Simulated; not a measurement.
# EuTe2 (I4/mcm): electronic structure

What is the electronic structure of EuTe2 (I4/mcm) at the cell found before?

Program: an electronic-structure code. Level of theory: DFT PBE+U (U_eff = 6 eV on Eu 4f), scalar-relativistic, plane waves, PAW. These are calculated values, not measurements.

## Step 1: The structure to begin with

The structure is tetragonal, space group I4/mcm (No. 140). The conventional cell has a = 6.995 Å, b = 6.995 Å, c = 8.390 Å, α = 90.00°, β = 90.00°, γ = 90.00°. Eu (site symmetry 422) is surrounded by 8 Te at 3.41 Å. Te (site symmetry m2m) has 1 Te at 2.83 Å and 4 Eu at 3.41 Å as nearest neighbours.

As a file:

```cif
data_structure
_symmetry_space_group_name_H-M 'P 1'
_symmetry_Int_Tables_number 1
_cell_length_a 6.9955
_cell_length_b 6.9955
_cell_length_c 8.3905
_cell_angle_alpha 90.000
_cell_angle_beta 90.000
_cell_angle_gamma 90.000
_cell_volume 410.60
loop_
_atom_site_label
_atom_site_type_symbol
_atom_site_fract_x
_atom_site_fract_y
_atom_site_fract_z
_atom_site_occupancy
Eu1 Eu 0.00000 0.00000 0.75000 1
Eu2 Eu 0.00000 0.00000 0.25000 1
Te1 Te 0.14310 0.35690 0.00000 1
Te2 Te 0.35690 0.14310 0.50000 1
Te3 Te 0.64310 0.14310 0.00000 1
Te4 Te 0.85690 0.35690 0.50000 1
Eu3 Eu 0.50000 0.50000 0.25000 1
Eu4 Eu 0.50000 0.50000 0.75000 1
Te5 Te 0.64310 0.85690 0.50000 1
Te6 Te 0.85690 0.64310 0.00000 1
Te7 Te 0.14310 0.64310 0.50000 1
Te8 Te 0.35690 0.85690 0.00000 1
```

The moments start at Eu 7.65, -7.65 μB.

## Step 2: The electronic structure

input.yaml

```yaml
crystal:
  lattice:
    - [6.9954778562, 0.0, 0.0]
    - [0.0, 6.9954778562, 0.0]
    - [0.0, 0.0, 8.3904970352]
  atoms:
    - { symbol: Eu, position: [0.0, 0.0, 0.75], spin: 7.65 }
    - { symbol: Eu, position: [0.0, 0.0, 0.25], spin: -7.65 }
    - { symbol: Te, position: [0.1431008254, 0.3568991746, 0.0] }
    - { symbol: Te, position: [0.3568991746, 0.1431008254, 0.5] }
    - { symbol: Te, position: [0.6431008254, 0.1431008254, 0.0] }
    - { symbol: Te, position: [-0.1431008254, 0.3568991746, 0.5] }
    - { symbol: Eu, position: [0.5, 0.5, 1.25], spin: -7.65 }
    - { symbol: Eu, position: [0.5, 0.5, 0.75], spin: 7.65 }
    - { symbol: Te, position: [0.6431008254, 0.8568991746, 0.5] }
    - { symbol: Te, position: [0.8568991746, 0.6431008254, 1.0] }
    - { symbol: Te, position: [1.1431008254, 0.6431008254, 0.5] }
    - { symbol: Te, position: [0.3568991746, 0.8568991746, 1.0] }
basis:
  ecutwfc: 420
  ecutrho_ratio: 4
kpoints:
  mp_grid: { grid: [6, 6, 6] }
  band_path:
    path:
      - [[0.0, 0.0, 0.0], [0.5, 0.5, 0.0], [0.5, 0.5, 0.5], [0.5, 0.0, 0.5], [0.0, 0.0, 0.0], [0.0, 0.0, 1.0], [0.15244031, 0.0, 1.0]]
      - [[0.84755969, 0.0, 0.0], [0.0, 0.0, 0.0]]
      - [[0.5, 0.5, 0.0], [0.84755969, 0.15244031, 0.0]]
      - [[0.15244031, 0.15244031, 1.0], [0.0, 0.0, 1.0]]
    npoints: 10
hamiltonian:
  xc: pbe
  hubbard: { sites: [{ species: Eu, l: f, u_eff: 6.0 }] }
scf:
  occupations: { method: gaussian, width: 0.05 }
  lower_state_search: "off"
  n_extra_bands: 65
output:
  forces: true
  stress: true
  eigenvalues: true
  populations: true
  hubbard: { sites: [{ species: Eu, l: f }] }
  dos: { projected: true, de: 0.02, nscf_kmesh: { grid: [9, 9, 9] } }
  bader: false
magnetization:
  spin_polarized: true
checkpoint:
  read: start.run
  write: ck
  compress: false
  write_wavefunctions: false
  write_every: 100000
```

The run starts from a saved state of the same cell, the folder start.run.

The run is started by

```console
dft run input.yaml --threads 8 --pin off --max-ram 22528MiB --backend cpu --events-out ev --progress --plain --runs-dir out
```

Q: Predict the outcome of this session. Wanted: pressure; gap; spin moments in spheres.

As calculated:

| quantity | value |
| --- | --- |
| pressure | 0.00 GPa |
| gap | 0.05 eV on the path, indirect |
| spin moments in spheres | Eu 6.96, -6.96 μB |

What this shows: Only this one magnetic order is considered here. The valence top lies at Γ and the conduction bottom between X and R, 0.05 eV higher: an indirect gap; the top 0.5 eV of the valence band is led by Te 5p (84 % of the projected weight), the lowest 0.3 eV of the conduction band by Te 5p (68 % of the projected weight). Measured lattice constant a of EuTe2: 6.9711 Å (150 K; “Large negative magnetoresistance in the new antiferromagnetic rare-earth dichalcogenide EuTe2”, 2019, arxiv:1909.08340). This calculation gives 6.995 Å (+0.3 %). The calculation is for 0 K without zero-point motion. Measured lattice constant c of EuTe2: 8.18 Å (150 K; “Large negative magnetoresistance in the new antiferromagnetic rare-earth dichalcogenide EuTe2”, 2019, arxiv:1909.08340). This calculation gives 8.390 Å (+2.6 %). With a Hubbard U or exact exchange the result depends on the state in which the open shell ends, and a lower one can't be excluded. Spin–orbit coupling is left out, though the cell holds Eu; it splits the 4f levels.

**Sources of the measured values.**

From “Large negative magnetoresistance in the new antiferromagnetic rare-earth dichalcogenide EuTe2”, 2019, arxiv:1909.08340, for a bulk crystal of EuTe2 at 150 K: lattice constant a 6.9711 ± 0.0003 Å; lattice constant c 8.18 ± 0.0005 Å.

Run time: a run of the calculation behind this (12 atoms in its input, 3 SCF iterations) needed 2.1 min on 8 threads of Intel Xeon Platinum 8488C (Sapphire Rapids), with a peak memory of 10 GiB. The host was shared with other jobs. The program was a development build.
